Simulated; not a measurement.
# MgTl: single points about a listed cell, part 2 of 2

How do energy, forces, pressure and gap of MgTl change under moves of single atoms, further strains and shifts, distortions that keep the symmetry? Each case is one self-consistent run.

DFT PBE, scalar-relativistic, plane waves, PAW. Earlier steps stand in the parts before.

## Step 7: A change within a subgroup

Against the listed cell: strain xx, yy, zz, yz, xz, xy = +2.1, +2.1, -3.9, +0.0, +0.0, +0.0 %; atoms moved by 0.06 Å root mean square, at most 0.06 Å.

Contents of input.yaml:

```yaml
crystal:
  lattice:
    - [3.7115531, 0.0, 0.0]
    - [0.0, 3.7115531, 0.0]
    - [0.0, 0.0, 3.4934531]
  atoms:
    - { symbol: Mg, position: [0.0, 0.0, 0.0165061898] }
    - { symbol: Tl, position: [0.5, 0.5, 0.4834938102] }
basis:
  ecutwfc: 420
kpoints:
  mp_grid: { grid: [10, 10, 10] }
hamiltonian:
  xc: pbe
scf:
  occupations: { method: gaussian, width: 0.1 }
output:
  forces: true
  stress: true
  eigenvalues: true
  populations: true
```

Command:

```sh
dft run input.yaml --threads 1 --pin off --max-ram 1331MiB --backend cpu --events-out ev --progress --plain --runs-dir out
```

Output, cut to the lines that bear on the results:

```text
Warning: RAYON_NUM_THREADS=1 ignored (pool sized by the plan → 1); use --threads N
[...]
Pseudopotentials: kind: paw
Pseudopotential: Mg, paw, valence charge 10, recommended cutoff 420 eV (normal), Mg.paw
Pseudopotential: Tl, paw, valence charge 13, recommended cutoff 420 eV (normal), Tl.paw
Functional definition: PBE
[...]
Crystal: 2 atoms, lattice volume = 48.125 Å³
Basis set: ecut = 420 eV, 955 PW (Γ), exchange–correlation on 50×50×48 points (8 copies of the dense FFT grid, shifted against one another)
Bands: 16, of which v1, the nominal top of the filled ones, is band 12 counted from 1 (11 counted from 0)
Symmetry: 8 space group operations
Space group: P4mm (ITA 99), of the structure as read, at distance tolerance 3.6e-5 Å
k-points: 126 of 1000 (time reversal used)
[...]
SCF converged after 6 iterations
Free energy (F): -13368.005722 eV
[...]
E sigma→0 (E₀):  -13368.002746 eV
Entropy (-TS):   -0.005951 eV (-2.976 meV/atom)
Fermi energy:    9.262964 eV
[...]
--- Forces (eV/Å), atoms counted from 1 ---
  atom   1  Mg     0.00000000     0.00000000    -0.18557187
  atom   2  Tl    -0.00000000     0.00000000     0.18558381
[...]
--- Stress (GPa, compression-positive) ---
        1.399498       0.000000       0.000000
        0.000000       1.399498       0.000000
       -0.000000       0.000000       2.609497
  P = ⅓ Tr σ = 1.8028 GPa (18.028 kbar)
--- Band table (eV; the first three rows and the last of 126) ---
  k-point 0: bands = ["-67.3716", "-34.1267", "-34.1267", "-34.1206", "-2.5534", "-2.4785", "-2.1885", "-2.1405", "-2.1405", "-0.2826", "11.2812", "11.2812", "12.4073", "12.7121", "14.2489", "15.1020"]
[...]
--- Löwdin populations: 2 sites ---
  site symbol       q [e]
     0     Mg      8.5755
     1     Tl     14.2965
  spilling = 0.005564 (of n_electrons = 23.000000)
```

It took 6.3 s on 1 thread of an x86-64 CPU, shared host; peak memory 0.47 GiB.

Site by site:

| atom | Löwdin electrons |
| --- | --- |
| Mg1 | 8.58 |
| Tl2 | 14.30 |

## Step 8: A distortion that keeps the symmetry

Against the listed cell: strain xx, yy, zz, yz, xz, xy = -3.9, -3.9, -3.9, +0.0, +0.0, +0.0 %.

Contents of input.yaml:

```yaml
crystal:
  lattice:
    - [3.4930169, 0.0, 0.0]
    - [0.0, 3.4930169, 0.0]
    - [0.0, 0.0, 3.4930169]
  atoms:
    - { symbol: Mg, position: [0.0, 0.0, 0.0] }
    - { symbol: Tl, position: [0.5, 0.5, 0.5] }
basis:
  ecutwfc: 420
kpoints:
  mp_grid: { grid: [12, 12, 12] }
hamiltonian:
  xc: pbe
scf:
  occupations: { method: gaussian, width: 0.1 }
output:
  forces: true
  stress: true
  eigenvalues: true
```

Command:

```sh
dft run input.yaml --threads 1 --pin off --max-ram 1331MiB --backend cpu --events-out ev --progress --plain --runs-dir out
```

Output, cut to the lines that bear on the results:

```text
Warning: RAYON_NUM_THREADS=1 ignored (pool sized by the plan → 1); use --threads N
[...]
[... 4 set-up lines as earlier in the session ...]
[...]
Crystal: 2 atoms, lattice volume = 42.619 Å³
Basis set: ecut = 420 eV, 847 PW (Γ), exchange–correlation on 48×48×48 points (8 copies of the dense FFT grid, shifted against one another)
Bands: 16, of which v1, the nominal top of the filled ones, is band 12 counted from 1 (11 counted from 0)
Symmetry: 48 space group operations
Space group: Pm-3m (ITA 221), of the structure as read, at distance tolerance 3.5e-5 Å
k-points: 84 of 1728
[...]
SCF iter   1: F=—  HF=-13367.863877 eV  |F-HF|=—  |Δ(HF+E_count)|=         —  Δρ=2.30e-3  dr2=5.94e-3  ethr=1.77e-3  ⟨swp⟩=5.3  Hψ=6688  notcnv=0
[...]
SCF iter   6: F=-13367.860665 eV  HF=-13367.860665 eV  |F-HF|=5.09e-11  |Δ(HF+E_count)|=   4.92e-8  Δρ=1.54e-6  dr2=7.09e-10  ethr=4.03e-10  ⟨swp⟩=4.4  Hψ=5398  notcnv=0
[...]
SCF converged after 6 iterations
Free energy (F): -13367.860665 eV
[...]
E sigma→0 (E₀):  -13367.858731 eV
Entropy (-TS):   -0.003869 eV (-1.934 meV/atom)
Fermi energy:    10.994046 eV
[...]
--- Forces (eV/Å), atoms counted from 1 ---
  atom   1  Mg    -0.00000000     0.00000000     0.00000000
  atom   2  Tl     0.00000000    -0.00000000     0.00000000
[...]
--- Stress (GPa, compression-positive) ---
        8.335033      -0.000000       0.000000
       -0.000000       8.335033       0.000000
        0.000000       0.000000       8.335033
  P = ⅓ Tr σ = 8.3350 GPa (83.350 kbar)
--- Band table (eV; the first three rows and the last of 84) ---
  k-point 0: bands = ["-65.6681", "-32.4205", "-32.4205", "-32.4205", "-1.1750", "-1.1750", "-0.6851", "-0.6851", "-0.6851", "0.5505", "13.5029", "13.5029", "13.5029", "15.4240", "16.3964", "16.3964"]
[...]
```

Wall time 1.8 s (1 thread of an x86-64 CPU, shared host); peak memory 0.42 GiB.

## Step 9: A change within a subgroup

What differs from the listed cell: strain xx, yy, zz, yz, xz, xy = +4.7, +4.7, +4.7, -2.0, -2.0, +2.0 %.

Contents of input.yaml:

```yaml
crystal:
  lattice:
    - [3.80450005, 0.0727, -0.0727]
    - [0.0727, 3.80450005, -0.0727]
    - [-0.0727, -0.0727, 3.80450005]
  atoms:
    - { symbol: Mg, position: [0.0, 0.0, 0.0] }
    - { symbol: Tl, position: [0.5, 0.5, 0.5] }
basis:
  ecutwfc: 420
kpoints:
  mp_grid: { grid: [9, 9, 9] }
hamiltonian:
  xc: pbe
scf:
  occupations: { method: gaussian, width: 0.1 }
output:
  forces: true
  stress: true
  eigenvalues: true
```

Command:

```sh
dft run input.yaml --threads 1 --pin off --max-ram 1331MiB --backend cpu --events-out ev --progress --plain --runs-dir out
```

Output, cut to the lines that bear on the results:

```text
Warning: RAYON_NUM_THREADS=1 ignored (pool sized by the plan → 1); use --threads N
[...]
[... 4 set-up lines as earlier in the session ...]
[...]
Crystal: 2 atoms, lattice volume = 55.008 Å³
Basis set: ecut = 420 eV, 1081 PW (Γ), exchange–correlation on 54×54×54 points (8 copies of the dense FFT grid, shifted against one another)
Bands: 16, of which v1, the nominal top of the filled ones, is band 12 counted from 1 (11 counted from 0)
[... 1 set-up line as earlier in the session ...]
Space group: R-3m (ITA 166), of the structure as read, at distance tolerance 3.8e-5 Å
k-points: 85 of 729
[...]
SCF iter   1: F=—  HF=-13367.991131 eV  |F-HF|=—  |Δ(HF+E_count)|=         —  Δρ=1.12e-3  dr2=1.55e-3  ethr=1.77e-3  ⟨swp⟩=5.3  Hψ=6687  notcnv=0
[...]
SCF iter   6: F=-13367.989753 eV  HF=-13367.989753 eV  |F-HF|=1.56e-8  |Δ(HF+E_count)|=   1.43e-7  Δρ=6.95e-6  dr2=2.63e-8  ethr=4.35e-10  ⟨swp⟩=4.1  Hψ=5735  notcnv=0
[...]
SCF converged after 6 iterations
Free energy (F): -13367.989753 eV
[...]
E sigma→0 (E₀):  -13367.987136 eV
Entropy (-TS):   -0.005234 eV (-2.617 meV/atom)
Fermi energy:    7.721437 eV
[...]
--- Forces (eV/Å), atoms counted from 1 ---
  atom   1  Mg     0.00000000     0.00000000     0.00000000
  atom   2  Tl     0.00000000     0.00000000     0.00000000
[...]
--- Stress (GPa, compression-positive) ---
       -2.582819       0.086646      -0.086646
        0.086646      -2.582819      -0.086646
       -0.086646      -0.086646      -2.582819
  P = ⅓ Tr σ = -2.5828 GPa (-25.828 kbar)
--- Band table (eV; the first three rows and the last of 85) ---
  k-point 0: bands = ["-69.0457", "-35.8018", "-35.7987", "-35.7987", "-3.8668", "-3.8668", "-3.6433", "-3.6433", "-3.6187", "-1.0820", "9.8793", "9.8793", "10.0786", "10.2532", "12.7482", "12.7482"]
[...]
```

Run time: 3.1 s. Hardware: 1 thread of an x86-64 CPU, shared host; peak memory 0.45 GiB.

## Step 10: Changed: ecutwfc 300 eV, n_extra_bands 4

Changes to input.yaml since step 9:

```diff
@@ -9,3 +9,3 @@
 basis:
-  ecutwfc: 420
+  ecutwfc: "300 eV"
 kpoints:
@@ -16,5 +16,6 @@
   occupations: { method: gaussian, width: 0.1 }
+  n_extra_bands: 4
 output:
   forces: true
+  eigenvalues: true
   stress: true
-  eigenvalues: true
```

Command:

```sh
dft run input.yaml --threads 1 --pin off --max-ram 1331MiB --backend cpu --events-out ev --progress --plain --runs-dir out
```

Output, cut to the lines that bear on the results:

```text
Warning: basis.ecutwfc = 300 eV is below the records' recommended 420 eV, and the density's cutoff is lower with it unless basis.ecutrho_ratio is high enough to keep the records' density cutoff: compare with a run at a higher cutoff
Warning: RAYON_NUM_THREADS=1 ignored (pool sized by the plan → 1); use --threads N
scf.n_extra_bands = 4 over 12 filled bands (N_el = 23.0): the run solves 16 bands
[...]
[... 4 set-up lines as earlier in the session ...]
[...]
Crystal: 2 atoms, lattice volume = 55.008 Å³
Basis set: ecut = 300 eV, 655 PW (Γ), exchange–correlation on 48×48×48 points (8 copies of the dense FFT grid, shifted against one another)
Bands: 16, of which v1, the nominal top of the filled ones, is band 12 counted from 1 (11 counted from 0)
[... 2 set-up lines as earlier in the session ...]
k-points: 85 of 729
[...]
SCF iter   1: F=—  HF=-13367.917157 eV  |F-HF|=—  |Δ(HF+E_count)|=         —  Δρ=2.90e-3  dr2=2.99e-3  ethr=1.77e-3  ⟨swp⟩=5.1  Hψ=6547  notcnv=0
[...]
SCF iter   7: F=-13367.915258 eV  HF=-13367.915258 eV  |F-HF|=1.32e-9  |Δ(HF+E_count)|=   5.64e-8  Δρ=2.62e-6  dr2=2.29e-9  ethr=4.35e-10  ⟨swp⟩=4.7  Hψ=4784  notcnv=0
[...]
SCF converged after 7 iterations
Free energy (F): -13367.915258 eV
[...]
E sigma→0 (E₀):  -13367.912646 eV
Entropy (-TS):   -0.005224 eV (-2.612 meV/atom)
Fermi energy:    7.723140 eV
[...]
--- Forces (eV/Å), atoms counted from 1 ---
  atom   1  Mg     0.00000000     0.00000000     0.00000000
  atom   2  Tl     0.00000000     0.00000000     0.00000000
[...]
--- Stress (GPa, compression-positive) ---
       -2.603962       0.079265      -0.079265
        0.079265      -2.603962      -0.079265
       -0.079265      -0.079265      -2.603962
  P = ⅓ Tr σ = -2.6040 GPa (-26.040 kbar)
--- Band table (eV; the first three rows and the last of 85) ---
  k-point 0: bands = ["-69.0798", "-35.8372", "-35.8333", "-35.8333", "-3.9026", "-3.9026", "-3.6780", "-3.6780", "-3.6563", "-1.0817", "9.8808", "9.8808", "10.0799", "10.2536", "12.7594", "12.7594"]
[...]
```

Wall time 1.8 s (1 thread of an x86-64 CPU, shared host); peak memory 0.41 GiB.

| run | ending | energy change | pressure (GPa) | gap (eV) | force (eV/Å) | cycles | time |
| --- | --- | --- | --- | --- | --- | --- | --- |
| step 9 | converged | 0 | -2.6 | 0.00 | 0.00 | 6 | 3.1 s |
| variant | converged | +37.2 meV/atom | -2.6 | 0.00 | 0.00 | 7 | 1.8 s |

Changing the cutoff moves the energy by +37.2 meV/atom. The lower cutoff gives the higher energy: the smaller basis describes the state less well. The log warns that the cutoff is under what these potentials recommend, so the shift is basis error. Cost: 7 SCF cycles against 6, 1.8 s against 3.1 s. These settings are too coarse to quote as the system's properties.

## Step 11: Results

What follows sums up all 2 parts.

| step | case | energy (meV/atom) | pressure (GPa) | largest force (eV/Å) | gap on the mesh (eV) |
| --- | --- | --- | --- | --- | --- |
| 2 | a change within a subgroup | +0.0 | 9.3 | 0.00 | 0.00 |
| 4 | one atom moved | -103.9* | 1.8 | 0.16 | 0.00 |
| 7 | a change within a subgroup | -97.5* | 1.8 | 0.19 | 0.00 |
| 8 | a distortion that keeps the symmetry | -25.5 | 8.3 | 0.00 | 0.00 |
| 9 | a change within a subgroup | -89.7* | -2.6 | 0.00 | 0.00 |

Energies are counted from step 2, with the smearing taken to zero; a star marks another k mesh, which can shift energies by itself, so starred rows don't rank against the others. A gap of 0.00 means none on the mesh at this level.

Among the distorted cells of the listed formula and level the largest force, 0.19 eV/Å, comes in step 7, shared by 2 atoms. The pressure is 9.3 GPa in the smallest cell and -2.6 GPa in the largest; between them shape and moved atoms count too. The distorted cells of the listed formula and level show no gap on the mesh. The runs treat Tl without spin-orbit coupling.
